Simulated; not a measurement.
# YCo3B2: magnetic order and moments

The task, for YCo3B2: make a base run at the listed cell, then find which magnetic order is lowest.

Program: an electronic-structure code. Level of theory: DFT PBE, scalar-relativistic, plane waves, PAW for the base; runs at other levels say so in their headings and inputs. These are calculated values, not measurements.

## Step 1: The system as given

The structure is hexagonal, space group P6/mmm (No. 191). The conventional cell has a = 5.033 Å, b = 5.033 Å, c = 3.038 Å, α = 90.00°, β = 90.00°, γ = 120.00°. Around Y (site symmetry 6/mmm) lie 6 B at 2.91 Å and 12 Co at 2.94 Å and 2 Y at 3.04 Å. Co (site symmetry mmm) is surrounded by 4 B at 2.10 Å. B (site symmetry -6m2) is surrounded by 6 Co at 2.10 Å and 3 Y at 2.91 Å.

Coordinates:

```cif
data_structure
_symmetry_space_group_name_H-M 'P 1'
_symmetry_Int_Tables_number 1
_cell_length_a 5.0330
_cell_length_b 5.0330
_cell_length_c 3.0380
_cell_angle_alpha 90.000
_cell_angle_beta 90.000
_cell_angle_gamma 120.000
_cell_volume 66.65
loop_
_atom_site_label
_atom_site_type_symbol
_atom_site_fract_x
_atom_site_fract_y
_atom_site_fract_z
_atom_site_occupancy
Y1 Y 0.00000 0.00000 0.00000 1
Co1 Co 0.50000 0.00000 0.50000 1
Co2 Co 0.50000 0.50000 0.50000 1
Co3 Co 0.00000 0.50000 0.50000 1
B1 B 0.33333 0.66667 0.00000 1
B2 B 0.66667 0.33333 0.00000 1
```

The structure comes from the Crystallography Open Database; it is used as listed.

## Step 2: Quick check of gap, pressure and forces

input.yaml

```yaml
crystal:
  lattice:
    - [5.0330017939, 0.0, 0.0]
    - [-2.5165008969, 4.3587074108, 0.0]
    - [0.0, 0.0, 3.038]
  atoms:
    - { symbol: "Y", position: [0.0, 0.0, 0.0] }
    - { symbol: Co, position: [0.5, 0.0, 0.5], spin: 3.0 }
    - { symbol: Co, position: [0.5, 0.5, 0.5], spin: 3.0 }
    - { symbol: Co, position: [0.0, 0.5, 0.5], spin: 3.0 }
    - { symbol: B, position: [0.3333333333, 0.6666666667, 0.0] }
    - { symbol: B, position: [0.6666666667, 0.3333333333, 0.0] }
basis:
  ecutwfc: 420
kpoints:
  mp_grid: { grid: [6, 6, 6] }
hamiltonian:
  xc: pbe
scf:
  occupations: { method: gaussian, width: 0.1 }
output:
  forces: true
  stress: true
  eigenvalues: true
  populations: true
magnetization:
  spin_polarized: true
```

Command:

```bash
$ dft run input.yaml --threads 1 --pin off --max-ram 2560MiB --backend cpu --events-out ev --progress --plain --runs-dir out
```

What it wrote (excerpt; [...] marks lines left out):

```text
Warning: RAYON_NUM_THREADS=1 ignored (pool sized by the plan → 1); use --threads N
[...]
Pseudopotentials: kind: paw
Pseudopotential: Y, paw, valence charge 11, recommended cutoff 420 eV (normal), Y.paw
Pseudopotential: Co, paw, valence charge 17, recommended cutoff 420 eV (normal), Co.paw
Pseudopotential: B, paw, valence charge 3, recommended cutoff 420 eV (normal), B.paw
Functional definition: PBE
[...]
Crystal: 6 atoms, lattice volume = 66.646 Å³
Basis set: ecut = 420 eV, 1301 PW (Γ), exchange–correlation on 72×72×48 points (8 copies of the dense FFT grid, shifted against one another)
Bands: 47, of which v1, the nominal top of the filled ones, is band 34 counted from 1 (33 counted from 0)
Symmetry: 24 space group operations
Space group: P6/mmm (ITA 191), of the structure as read, at distance tolerance 4.1e-5 Å
[...]
WARN: the starting moments were not kept: the SCF closed with an absolute magnetisation of 2.3e-6 μB, where they sum to 9 μB in size (3 sites). That is at most 0.1 of that sum. Measured as dr2_m measures the in/out step, that magnetisation stands 9.0e-13 eV from none, at or under the [...]
--- Forces (eV/Å), atoms counted from 1 ---
  atom   1  Y      0.00000000     0.00000000    -0.00000000
  atom   2  Co    -0.00000000     0.00000000     0.00000000
  atom   3  Co    -0.00000000     0.00000000     0.00000000
  atom   4  Co    -0.00000000    -0.00000000    -0.00000000
  atom   5  B     -0.00000000    -0.00000000     0.00000000
  atom   6  B      0.00000000     0.00000000    -0.00000000
[...]
--- Stress (GPa, compression-positive) ---
       -3.766604      -0.000000      -0.000000
       -0.000000      -3.766604      -0.000000
       -0.000000      -0.000000      -4.666237
  P = ⅓ Tr σ = -4.0665 GPa (-40.665 kbar)
--- Band table (eV; the first three rows and the last of 56) ---
[...]
--- Löwdin populations: 6 sites ---
  site symbol       q [e]    m [muB]
     0      Y     10.7491    -0.0000
     1     Co     16.4288    -0.0000
     2     Co     16.4288    -0.0000
     3     Co     16.4288    -0.0000
     4      B      3.7889    -0.0000
     5      B      3.7889    -0.0000
  spilling = 0.005688 (of n_electrons = 68.000000)
```

Wall time 18 s (1 thread of Arm Neoverse V2, shared host); peak memory 0.48 GiB.

Per atom:

```csv
atom,Löwdin electrons
Y1,10.75
Co2,16.43
Co3,16.43
Co4,16.43
B5,3.79
B6,3.79
```

The Löwdin counts miss 0.39 of the 68 electrons, which the atomic orbitals do not span, so they are no charges.

The probe gives pressure -4.1 GPa, largest force 0.00 eV/Å, gap on this mesh none (metal). By this gap the next run takes a mesh of 12×12×12.

## Step 3: Base run on a denser mesh

input.yaml

```yaml
crystal:
  lattice:
    - [5.0330017939, 0.0, 0.0]
    - [-2.5165008969, 4.3587074108, 0.0]
    - [0.0, 0.0, 3.038]
  atoms:
    - { symbol: "Y", position: [0.0, 0.0, 0.0] }
    - { symbol: Co, position: [0.5, 0.0, 0.5] }
    - { symbol: Co, position: [0.5, 0.5, 0.5] }
    - { symbol: Co, position: [0.0, 0.5, 0.5] }
    - { symbol: B, position: [0.3333333333, 0.6666666667, 0.0] }
    - { symbol: B, position: [0.6666666667, 0.3333333333, 0.0] }
basis:
  ecutwfc: 420
kpoints:
  mp_grid: { grid: [12, 12, 12] }
hamiltonian:
  xc: pbe
scf:
  occupations: { method: gaussian, width: 0.1 }
output:
  forces: true
  stress: true
  eigenvalues: true
  populations: true
  write_density: true
  write_potential: true
  elf: true
  volumetric_format: npy
```

Command:

```bash
$ dft run input.yaml --threads 1 --pin off --max-ram 2560MiB --backend cpu --events-out ev --progress --plain --runs-dir out
```

What it wrote (excerpt; [...] marks lines left out):

```text
Warning: RAYON_NUM_THREADS=1 ignored (pool sized by the plan → 1); use --threads N
[...]
[... 5 set-up lines as earlier in the session ...]
[...]
Crystal: 6 atoms, lattice volume = 66.646 Å³
[...]
--- Stress (GPa, compression-positive) ---
       -3.618101      -0.000000      -0.000000
       -0.000000      -3.618101      -0.000000
       -0.000000      -0.000000      -4.739184
  P = ⅓ Tr σ = -3.9918 GPa (-39.918 kbar)
--- Band table (eV; the first three rows and the last of 133) ---
[...]
--- Löwdin populations: 6 sites ---
  site symbol       q [e]
     0      Y     10.7483
     1     Co     16.4234
     2     Co     16.4234
     3     Co     16.4234
     4      B      3.7957
     5      B      3.7957
  spilling = 0.005736 (of n_electrons = 68.000000)
```

Wall time 27 s (1 thread of Arm Neoverse V2, shared host); peak memory 0.52 GiB.

By site:

```csv
atom,Löwdin electrons
Y1,10.75
Co2,16.42
Co3,16.42
Co4,16.42
B5,3.80
B6,3.80
```

The Löwdin counts miss 0.39 of the 68 electrons, which the atomic orbitals do not span, so they are no charges.

Density in a lattice plane of the grid's cell (edges 5.03 and 5.03 Å, at 0.000 of the third edge), which holds Y and B.

Ten even steps from ' ' (0.15 e/Å³) to '@' (3.63 e/Å³):
```
@@@@##--..                            ..==##@@@@
%%**--..                              ..==##@@@@
==::                                  ..--++++++
..              ........                ..::::..
              ..........                        
            ....    ....                        
          ....      ....                        
        ..............                          
          ..........                            
                                                
                              ..........        
                            ..............      
                          ....      ....        
                          ....    ....          
                          ..........            
....::::..                ........              
==++++++--..                                  ::
%%@@@@##==..                              ..--**
@@@@@@##==..                            ..--##@@
%%@@@@**::                              ::**@@@@
```
Columns run along the first of these edges and rows up along the second, over one cell in 24 and 20 even steps from the bottom left corner. Atoms in the plane (fractional): Y at (0.00, 0.00), B at (0.33, 0.67), B at (0.67, 0.33).

ELF in the same plane.

Values, 12 rows by 12 columns:
```
0.78 0.80 0.23 0.16 0.40 0.49 0.49 0.40 0.15 0.22 0.81 0.79
0.70 0.23 0.15 0.47 0.62 0.63 0.63 0.48 0.13 0.20 0.71 0.81
0.10 0.16 0.47 0.57 0.25 0.26 0.61 0.48 0.15 0.09 0.20 0.22
0.21 0.40 0.62 0.25 0.01 0.26 0.63 0.40 0.22 0.15 0.13 0.15
0.33 0.49 0.63 0.26 0.26 0.62 0.50 0.34 0.40 0.48 0.48 0.40
0.36 0.49 0.63 0.61 0.63 0.50 0.36 0.50 0.63 0.61 0.63 0.49
0.33 0.40 0.48 0.48 0.40 0.34 0.50 0.62 0.26 0.26 0.63 0.49
0.21 0.15 0.13 0.15 0.22 0.40 0.63 0.26 0.01 0.25 0.62 0.40
0.10 0.22 0.20 0.09 0.15 0.48 0.61 0.26 0.25 0.57 0.47 0.16
0.70 0.81 0.71 0.20 0.13 0.48 0.63 0.63 0.62 0.47 0.15 0.23
0.78 0.79 0.81 0.22 0.15 0.40 0.49 0.49 0.40 0.16 0.23 0.80
0.33 0.78 0.70 0.10 0.21 0.33 0.36 0.33 0.21 0.10 0.70 0.78
```
Columns run along the first of these edges and rows up along the second, over one cell in 12 and 12 even steps from the bottom left corner. Atoms in the plane (fractional): Y at (0.00, 0.00), B at (0.33, 0.67), B at (0.67, 0.33).

Both are smooth fields of the valence electrons: close to the nuclei they are not physical.

Outside the cores ELF peaks at 0.69 beside B, off the lines to its neighbours, 0.8 Å from B; 0.69 on the B–Co line, 0.7 Å from B.

Result: -3256.9834 eV/atom at zero smearing, pressure -3.99 GPa and no gap on the mesh.

## Step 4: Start: large parallel starting moments

input.yaml

```yaml
crystal:
  lattice:
    - [5.0330017939, 0.0, 0.0]
    - [-2.5165008969, 4.3587074108, 0.0]
    - [0.0, 0.0, 3.038]
  atoms:
    - { symbol: "Y", position: [0.0, 0.0, 0.0] }
    - { symbol: Co, position: [0.5, 0.0, 0.5], spin: 4.5 }
    - { symbol: Co, position: [0.5, 0.5, 0.5], spin: 4.5 }
    - { symbol: Co, position: [0.0, 0.5, 0.5], spin: 4.5 }
    - { symbol: B, position: [0.3333333333, 0.6666666667, 0.0] }
    - { symbol: B, position: [0.6666666667, 0.3333333333, 0.0] }
basis:
  ecutwfc: 420
kpoints:
  mp_grid: { grid: [12, 12, 12] }
hamiltonian:
  xc: pbe
scf:
  occupations: { method: gaussian, width: 0.1 }
  lower_state_search: "off"
output:
  forces: true
  stress: true
  eigenvalues: true
  populations: true
magnetization:
  spin_polarized: true
```

Command:

```bash
$ dft run input.yaml --threads 1 --pin off --max-ram 2560MiB --backend cpu --events-out ev --progress --plain --runs-dir out
```

What it wrote (excerpt; [...] marks lines left out):

```text
Warning: RAYON_NUM_THREADS=1 ignored (pool sized by the plan → 1); use --threads N
[...]
[... 5 set-up lines as earlier in the session ...]
[...]
Crystal: 6 atoms, lattice volume = 66.646 Å³
Basis set: ecut = 420 eV, 1301 PW (Γ), exchange–correlation on 72×72×48 points (8 copies of the dense FFT grid, shifted against one another)
[...]
WARN: the starting moments were not kept: the SCF closed with an absolute magnetisation of 1.2e-5 μB, where they sum to 13.5 μB in size (3 sites). That is at most 0.1 of that sum. Measured as dr2_m measures the in/out step, that magnetisation stands 4.2e-11 eV from none, at or under the [...]
  atom   6  B      0.00000000     0.00000000    -0.00000000
[...]
--- Stress (GPa, compression-positive) ---
       -3.618377       0.000000      -0.000000
       -0.000000      -3.618377      -0.000000
       -0.000000      -0.000000      -4.739737
  P = ⅓ Tr σ = -3.9922 GPa (-39.922 kbar)
--- Band table (eV; the first three rows and the last of 266) ---
[...]
--- Löwdin populations: 6 sites ---
  site symbol       q [e]    m [muB]
     0      Y     10.7483    -0.0000
     1     Co     16.4234     0.0000
     2     Co     16.4234     0.0000
     3     Co     16.4234     0.0000
     4      B      3.7957    -0.0000
     5      B      3.7957    -0.0000
  spilling = 0.005736 (of n_electrons = 68.000000)
```

Run time: 1.7 min. Hardware: 1 thread of Arm Neoverse V2, shared host; peak memory 0.78 GiB.

Read-out: -3256.9834 eV/atom at zero smearing, pressure -3.99 GPa and no gap on the mesh. The moments have vanished. The log warns that the starting moments were lost.

[end of part 1 of 3]
